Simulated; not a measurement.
# AlGeH5 (singlet): wB97M-V, HSE06 over a scan of the distance Ge1–Al2, cc-pVDZ, part 2 of 3

Gaussian basis; cc-pVDZ, all electrons in the functionals.

**10. wB97M-V, 5.478 Å**

Input file in.yaml:

```yaml
crystal:
  periodic: [false, false, false]
  atoms:
    - {symbol: Ge, position_ang: [0.000000, 0.000857, 1.516363]}
    - {symbol: Al, position_ang: [0.000000, 0.001135, -3.961637]}
    - {symbol: H, position_ang: [0.000000, 1.408983, 2.141297]}
    - {symbol: H, position_ang: [1.232737, -0.738793, 2.077434]}
    - {symbol: H, position_ang: [-1.232737, -0.738793, 2.077434]}
    - {symbol: H, position_ang: [0.000000, 1.358285, -4.785666]}
    - {symbol: H, position_ang: [0.000000, -1.381804, -4.742395]}
basis:
  gaussian: {orbitals: cc-pVDZ}
magnetization: {spin_polarized: true, initial_magnetization: 0}
hamiltonian: {xc: {name: wB97M-V}}
output: {orbitals: {seedname: orbitals}}
```

On the command line:

```bash
$ dft run in.yaml --threads 1 --pin off --events-out ev --progress --plain --max-ram 2393MiB
```

Log (excerpt; [...] marks lines left out):

```text
Functional definition: wB97M-V
  name "wB97M-V"
  cite "Mardirossian & Head-Gordon, J. Chem. Phys. 144, 214110 (2016) doi:10.1063/1.4952647"
  cite "Becke, J. Chem. Phys. 107, 8554 (1997) doi:10.1063/1.475007"
  cite "Vydrov & Van Voorhis, J. Chem. Phys. 133, 244103 (2010) doi:10.1063/1.3521275"
  # Of w^i u^j: cxij and so on, Table III.
[...]
  gx(w, u) = 1 - cx + cx01*u + cx10*w
[...]
721 factors; integrals over basis functions are off by at most 1.1e-3 eV
248 factors; integrals over basis functions are off by at most 2.0e-5 eV
[...]
mean field -63187.68851160 eV, -2322.1047226478 hartree, gradient 1.0e-5 eV, S^2 0.982019; 3 other end points of the search recorded, 0 dependent functions left out
reference -63187.68857180 eV, -2322.1047248599 hartree; 25, 25 occupied and 45, 45 virtual orbitals, 721 factors
Total energy: -63187.68857180 eV, -2322.1047248599 hartree
```

It took 12 s on 1 thread of AMD EPYC 9R45, shared host; peak memory 0.36 GiB.

From the report: ⟨S²⟩ of the determinant 0.982 (pure singlet: 0.00). The determinant is far from a pure spin state, so its energy mixes those of several spin states (harmless only where they are near-degenerate, as at dissociation).

From 2.479 Å: +3.069 eV.

**11. wB97M-V, 6.667 Å**

Input file in.yaml:

```yaml
crystal:
  periodic: [false, false, false]
  atoms:
    - {symbol: Ge, position_ang: [0.000000, 0.000840, 1.845787]}
    - {symbol: Al, position_ang: [0.000000, 0.001179, -4.821213]}
    - {symbol: H, position_ang: [0.000000, 1.408966, 2.470721]}
    - {symbol: H, position_ang: [1.232737, -0.738810, 2.406858]}
    - {symbol: H, position_ang: [-1.232737, -0.738810, 2.406858]}
    - {symbol: H, position_ang: [0.000000, 1.358329, -5.645242]}
    - {symbol: H, position_ang: [0.000000, -1.381760, -5.601971]}
basis:
  gaussian: {orbitals: cc-pVDZ}
magnetization: {spin_polarized: true, initial_magnetization: 0}
hamiltonian: {xc: {name: wB97M-V}}
output: {forces: true, orbitals: {seedname: orbitals}}
```

Launched as before.

Log:

```text
Functional definition: wB97M-V
  name "wB97M-V"
  cite "Mardirossian & Head-Gordon, J. Chem. Phys. 144, 214110 (2016) doi:10.1063/1.4952647"
  cite "Becke, J. Chem. Phys. 107, 8554 (1997) doi:10.1063/1.475007"
  cite "Vydrov & Van Voorhis, J. Chem. Phys. 133, 244103 (2010) doi:10.1063/1.3521275"
  # Of w^i u^j: cxij and so on, Table III.
  parameter omega = 0.3/bohr
  parameter cx = 0.15
  parameter cx01 = 1.007
  parameter cx10 = 0.259
  parameter css00 = 0.443
  parameter css04 = -1.437
  parameter css10 = -4.535
  parameter css20 = -3.390
  parameter css43 = 4.278
  parameter cos00 = 1.000
  parameter cos10 = 1.358
  parameter cos20 = 2.924
  parameter cos21 = -8.812
  parameter cos60 = -1.390
  parameter cos61 = 9.142
  parameter b = 6.0
  parameter c = 0.01
  gx(w, u) = 1 - cx + cx01*u + cx10*w
  gss(w, u) = css00 + css04*u^4 + css10*w + css20*w^2 + css43*w^4*u^3
  gos(w, u) = cos00 + cos10*w + (cos20 + cos21*u)*w^2 + (cos60 + cos61*u)*w^6
  exchange = spin_sum(e_x_unif_sr(omega)*gx(b97_w, b97_u_x)) + cx*exact_x_sr(omega) + exact_x_lr(omega)
  correlation = spin_sum(e_c_pw_mod_same_spin*gss(b97_w, b97_u_same))
      + integral(e_c_pw_mod_opposite_spin*gos(b97_w_opposite, b97_u_opposite)) + vv10(b, c)
721 factors; integrals over basis functions are off by at most 1.1e-3 eV
248 factors; integrals over basis functions are off by at most 2.3e-5 eV
mean field evaluation 1: about -63182.2107 eV, gradient 9.7e0 eV
mean field evaluation 2: about -63177.1026 eV, gradient 2.0e1 eV
mean field evaluation 4: about -63185.6125 eV, gradient 1.2e0 eV
mean field evaluation 8: about -63185.6655 eV, gradient 6.8e-2 eV
mean field evaluation 16: about -63185.6655 eV, gradient 1.6e-4 eV
mean field evaluation 32: about -63187.6251 eV, gradient 8.7e-1 eV
mean field -63187.66277091 eV, -2322.1037766949 hartree, gradient 6.4e-5 eV, S^2 1.000814; 3 other end points of the search recorded, 0 dependent functions left out
the calculation of the forces begins
reference -63187.66283283 eV, -2322.1037789702 hartree; 25, 25 occupied and 45, 45 virtual orbitals, 721 factors
Total energy: -63187.66283283 eV, -2322.1037789702 hartree
Atom 0 at     0.000000     0.000840     1.845787 Å, force    -0.000000    -0.086496     0.577206 eV/Å
Atom 1 at     0.000000     0.001179    -4.821213 Å, force    -0.000000     0.000079     0.284066 eV/Å
Atom 2 at     0.000000     1.408966     2.470721 Å, force     0.000000     0.145998    -0.174179 eV/Å
Atom 3 at     1.232737    -0.738810     2.406858 Å, force     0.107148    -0.029741    -0.205002 eV/Å
Atom 4 at    -1.232737    -0.738810     2.406858 Å, force    -0.107148    -0.029741    -0.205002 eV/Å
Atom 5 at     0.000000     1.358329    -5.645242 Å, force    -0.000000     0.165720    -0.142435 eV/Å
Atom 6 at     0.000000    -1.381760    -5.601971 Å, force     0.000000    -0.165819    -0.134654 eV/Å
Dipole moment:    -0.000000     0.007086     0.033676 e Å
```

Run time: 12 s. Hardware: 1 thread of AMD EPYC 9R45, shared host; peak memory 0.35 GiB.

From the report: ⟨S²⟩ of the determinant 1.001 (pure singlet: 0.00). The determinant is far from a pure spin state, so its energy mixes those of several spin states (harmless only where they are near-degenerate, as at dissociation).

From 2.479 Å: +3.095 eV.

**12. wB97M-V, 8.244 Å**

Input file in.yaml:

```yaml
crystal:
  periodic: [false, false, false]
  atoms:
    - {symbol: Ge, position_ang: [0.000000, 0.013672, 3.512816]}
    - {symbol: Al, position_ang: [0.000000, 0.014091, -4.731184]}
    - {symbol: H, position_ang: [0.000000, 1.421798, 4.137750]}
    - {symbol: H, position_ang: [1.232737, -0.725978, 4.073887]}
    - {symbol: H, position_ang: [-1.232737, -0.725978, 4.073887]}
    - {symbol: H, position_ang: [0.000000, 1.371241, -5.555213]}
    - {symbol: H, position_ang: [0.000000, -1.368848, -5.511942]}
basis:
  gaussian: {orbitals: cc-pVDZ}
magnetization: {spin_polarized: true, initial_magnetization: 0}
hamiltonian: {xc: {name: wB97M-V}}
output: {orbitals: {seedname: orbitals}}
```

The command is unchanged.

Log (excerpt; [...] marks lines left out):

```text
Functional definition: wB97M-V
  name "wB97M-V"
  cite "Mardirossian & Head-Gordon, J. Chem. Phys. 144, 214110 (2016) doi:10.1063/1.4952647"
  cite "Becke, J. Chem. Phys. 107, 8554 (1997) doi:10.1063/1.475007"
  cite "Vydrov & Van Voorhis, J. Chem. Phys. 133, 244103 (2010) doi:10.1063/1.3521275"
  # Of w^i u^j: cxij and so on, Table III.
[...]
  gx(w, u) = 1 - cx + cx01*u + cx10*w
[...]
721 factors; integrals over basis functions are off by at most 1.1e-3 eV
248 factors; integrals over basis functions are off by at most 2.4e-5 eV
[...]
mean field -63187.65810277 eV, -2322.1036051437 hartree, gradient 5.0e-5 eV, S^2 1.001804; 3 other end points of the search recorded, 0 dependent functions left out
reference -63187.65816841 eV, -2322.1036075562 hartree; 25, 25 occupied and 45, 45 virtual orbitals, 721 factors
Total energy: -63187.65816841 eV, -2322.1036075562 hartree
```

Wall time 9.5 s (1 thread of AMD EPYC 9R45, shared host); peak memory 0.35 GiB.

From the report: ⟨S²⟩ of the determinant 1.002 (pure singlet: 0.00). The determinant is far from a pure spin state, so its energy mixes those of several spin states (harmless only where they are near-degenerate, as at dissociation).

From 2.479 Å: +3.100 eV.

**13. HSE06, 1.938 Å**

Input file in.yaml:

```yaml
crystal:
  periodic: [false, false, false]
  atoms:
    - {symbol: Ge, position_ang: [0.000000, 0.000907, 0.535572]}
    - {symbol: Al, position_ang: [0.000000, 0.001005, -1.402428]}
    - {symbol: H, position_ang: [0.000000, 1.409033, 1.160506]}
    - {symbol: H, position_ang: [1.232737, -0.738743, 1.096643]}
    - {symbol: H, position_ang: [-1.232737, -0.738743, 1.096643]}
    - {symbol: H, position_ang: [0.000000, 1.358155, -2.226457]}
    - {symbol: H, position_ang: [0.000000, -1.381934, -2.183186]}
basis:
  gaussian: {orbitals: cc-pVDZ}
hamiltonian: {xc: {name: HSE06}}
```

The command is unchanged.

Log (excerpt; [...] marks lines left out):

```text
Functional definition: HSE06
  name "HSE06"
  cite "Heyd, Scuseria & Ernzerhof, J. Chem. Phys. 118, 8207 (2003) doi:10.1063/1.1564060"
  cite "Krukau, Vydrov, Izmaylov & Scuseria, J. Chem. Phys. 125, 224106 (2006) doi:10.1063/1.2404663"
  cite "Heyd & Scuseria, J. Chem. Phys. 120, 7274 (2004) doi:10.1063/1.1668634"
  cite "Ernzerhof & Perdew, J. Chem. Phys. 109, 3313 (1998) doi:10.1063/1.476928"
[...]
719 factors; integrals over basis functions are off by at most 8.8e-4 eV
74 factors; integrals over basis functions are off by at most 1.0e-6 eV
[...]
mean field -63182.06032744 eV, -2321.8978906948 hartree, gradient 1.3e-5 eV, S^2 0.000000; 0 other end points of the search recorded, 0 dependent functions left out
reference -63182.06036929 eV, -2321.8978922328 hartree; 25, 25 occupied and 45, 45 virtual orbitals, 719 factors
Total energy: -63182.06036929 eV, -2321.8978922328 hartree
```

It took 1.1 s on 1 thread of AMD EPYC 9R45, shared host.

**14. HSE06, 2.286 Å**

Input file in.yaml:

```yaml
crystal:
  periodic: [false, false, false]
  atoms:
    - {symbol: Ge, position_ang: [0.000000, 0.000902, 0.631988]}
    - {symbol: Al, position_ang: [0.000000, 0.001018, -1.654012]}
    - {symbol: H, position_ang: [0.000000, 1.409028, 1.256922]}
    - {symbol: H, position_ang: [1.232737, -0.738748, 1.193059]}
    - {symbol: H, position_ang: [-1.232737, -0.738748, 1.193059]}
    - {symbol: H, position_ang: [0.000000, 1.358168, -2.478041]}
    - {symbol: H, position_ang: [0.000000, -1.381921, -2.434770]}
basis:
  gaussian: {orbitals: cc-pVDZ}
hamiltonian: {xc: {name: HSE06}}
```

Launched as before.

Log (excerpt; [...] marks lines left out):

```text
Functional definition: HSE06
  name "HSE06"
  cite "Heyd, Scuseria & Ernzerhof, J. Chem. Phys. 118, 8207 (2003) doi:10.1063/1.1564060"
  cite "Krukau, Vydrov, Izmaylov & Scuseria, J. Chem. Phys. 125, 224106 (2006) doi:10.1063/1.2404663"
  cite "Heyd & Scuseria, J. Chem. Phys. 120, 7274 (2004) doi:10.1063/1.1668634"
  cite "Ernzerhof & Perdew, J. Chem. Phys. 109, 3313 (1998) doi:10.1063/1.476928"
[...]
721 factors; integrals over basis functions are off by at most 9.5e-4 eV
74 factors; integrals over basis functions are off by at most 1.2e-6 eV
[...]
mean field -63184.21908336 eV, -2321.9772235116 hartree, gradient 1.7e-5 eV, S^2 0.000000; 0 other end points of the search recorded, 0 dependent functions left out
reference -63184.21912627 eV, -2321.9772250886 hartree; 25, 25 occupied and 45, 45 virtual orbitals, 721 factors
Total energy: -63184.21912627 eV, -2321.9772250886 hartree
```

Wall time 0.99 s (1 thread of AMD EPYC 9R45, shared host).

**15. HSE06, 2.479 Å**

Input file in.yaml:

```yaml
crystal:
  periodic: [false, false, false]
  atoms:
    - {symbol: Ge, position_ang: [0.000000, 0.000899, 0.685381]}
    - {symbol: Al, position_ang: [0.000000, 0.001025, -1.793332]}
    - {symbol: H, position_ang: [0.000000, 1.409025, 1.310315]}
    - {symbol: H, position_ang: [1.232737, -0.738751, 1.246452]}
    - {symbol: H, position_ang: [-1.232737, -0.738751, 1.246452]}
    - {symbol: H, position_ang: [0.000000, 1.358175, -2.617361]}
    - {symbol: H, position_ang: [0.000000, -1.381914, -2.574090]}
basis:
  gaussian: {orbitals: cc-pVDZ}
hamiltonian: {xc: {name: HSE06}}
```

The command is unchanged.

Log (excerpt; [...] marks lines left out):

```text
Functional definition: HSE06
  name "HSE06"
  cite "Heyd, Scuseria & Ernzerhof, J. Chem. Phys. 118, 8207 (2003) doi:10.1063/1.1564060"
  cite "Krukau, Vydrov, Izmaylov & Scuseria, J. Chem. Phys. 125, 224106 (2006) doi:10.1063/1.2404663"
  cite "Heyd & Scuseria, J. Chem. Phys. 120, 7274 (2004) doi:10.1063/1.1668634"
  cite "Ernzerhof & Perdew, J. Chem. Phys. 109, 3313 (1998) doi:10.1063/1.476928"
[...]
721 factors; integrals over basis functions are off by at most 9.8e-4 eV
74 factors; integrals over basis functions are off by at most 1.3e-6 eV
[...]
mean field -63184.41887112 eV, -2321.9845655764 hartree, gradient 1.8e-5 eV, S^2 0.000000; 0 other end points of the search recorded, 0 dependent functions left out
reference -63184.41891464 eV, -2321.9845671756 hartree; 25, 25 occupied and 45, 45 virtual orbitals, 721 factors
Total energy: -63184.41891464 eV, -2321.9845671756 hartree
```

It took 0.99 s on 1 thread of AMD EPYC 9R45, shared host.

**16. HSE06, 2.690 Å**

Input file in.yaml:

```yaml
crystal:
  periodic: [false, false, false]
  atoms:
    - {symbol: Ge, position_ang: [0.000000, 0.000896, 0.743920]}
    - {symbol: Al, position_ang: [0.000000, 0.001033, -1.946080]}
    - {symbol: H, position_ang: [0.000000, 1.409022, 1.368854]}
    - {symbol: H, position_ang: [1.232737, -0.738754, 1.304991]}
    - {symbol: H, position_ang: [-1.232737, -0.738754, 1.304991]}
    - {symbol: H, position_ang: [0.000000, 1.358183, -2.770109]}
    - {symbol: H, position_ang: [0.000000, -1.381906, -2.726838]}
basis:
  gaussian: {orbitals: cc-pVDZ}
hamiltonian: {xc: {name: HSE06}}
```

Same command.

Log (excerpt; [...] marks lines left out):

```text
Functional definition: HSE06
  name "HSE06"
  cite "Heyd, Scuseria & Ernzerhof, J. Chem. Phys. 118, 8207 (2003) doi:10.1063/1.1564060"
  cite "Krukau, Vydrov, Izmaylov & Scuseria, J. Chem. Phys. 125, 224106 (2006) doi:10.1063/1.2404663"
  cite "Heyd & Scuseria, J. Chem. Phys. 120, 7274 (2004) doi:10.1063/1.1668634"
  cite "Ernzerhof & Perdew, J. Chem. Phys. 109, 3313 (1998) doi:10.1063/1.476928"
[...]
721 factors; integrals over basis functions are off by at most 1.0e-3 eV
74 factors; integrals over basis functions are off by at most 1.4e-6 eV
[...]
mean field -63184.28385049 eV, -2321.9796036595 hartree, gradient 6.1e-5 eV, S^2 0.000000; 0 other end points of the search recorded, 0 dependent functions left out
reference -63184.28389463 eV, -2321.9796052819 hartree; 25, 25 occupied and 45, 45 virtual orbitals, 721 factors
Total energy: -63184.28389463 eV, -2321.9796052819 hartree
```

Run time: 0.99 s. Hardware: 1 thread of AMD EPYC 9R45, shared host.

From 2.479 Å: +0.135 eV.

**17. HSE06, 2.982 Å**

Input file in.yaml:

```yaml
crystal:
  periodic: [false, false, false]
  atoms:
    - {symbol: Ge, position_ang: [0.000000, 0.000892, 0.824822]}
    - {symbol: Al, position_ang: [0.000000, 0.001043, -2.157178]}
    - {symbol: H, position_ang: [0.000000, 1.409018, 1.449756]}
    - {symbol: H, position_ang: [1.232737, -0.738758, 1.385893]}
    - {symbol: H, position_ang: [-1.232737, -0.738758, 1.385893]}
    - {symbol: H, position_ang: [0.000000, 1.358193, -2.981207]}
    - {symbol: H, position_ang: [0.000000, -1.381896, -2.937936]}
basis:
  gaussian: {orbitals: cc-pVDZ}
hamiltonian: {xc: {name: HSE06}}
```

Same command.

Log (excerpt; [...] marks lines left out):

```text
Functional definition: HSE06
  name "HSE06"
  cite "Heyd, Scuseria & Ernzerhof, J. Chem. Phys. 118, 8207 (2003) doi:10.1063/1.1564060"
  cite "Krukau, Vydrov, Izmaylov & Scuseria, J. Chem. Phys. 125, 224106 (2006) doi:10.1063/1.2404663"
  cite "Heyd & Scuseria, J. Chem. Phys. 120, 7274 (2004) doi:10.1063/1.1668634"
  cite "Ernzerhof & Perdew, J. Chem. Phys. 109, 3313 (1998) doi:10.1063/1.476928"
[...]
721 factors; integrals over basis functions are off by at most 1.0e-3 eV
76 factors; integrals over basis functions are off by at most 1.4e-6 eV
[...]
mean field -63183.82104379 eV, -2321.9625958271 hartree, gradient 3.6e-5 eV, S^2 0.000000; 0 other end points of the search recorded, 0 dependent functions left out
reference -63183.82108875 eV, -2321.9625974794 hartree; 25, 25 occupied and 45, 45 virtual orbitals, 721 factors
Total energy: -63183.82108875 eV, -2321.9625974794 hartree
```

Run time: 0.99 s. Hardware: 1 thread of AMD EPYC 9R45, shared host.

From 2.479 Å: +0.598 eV.

(Continued in part 3 of 3.)
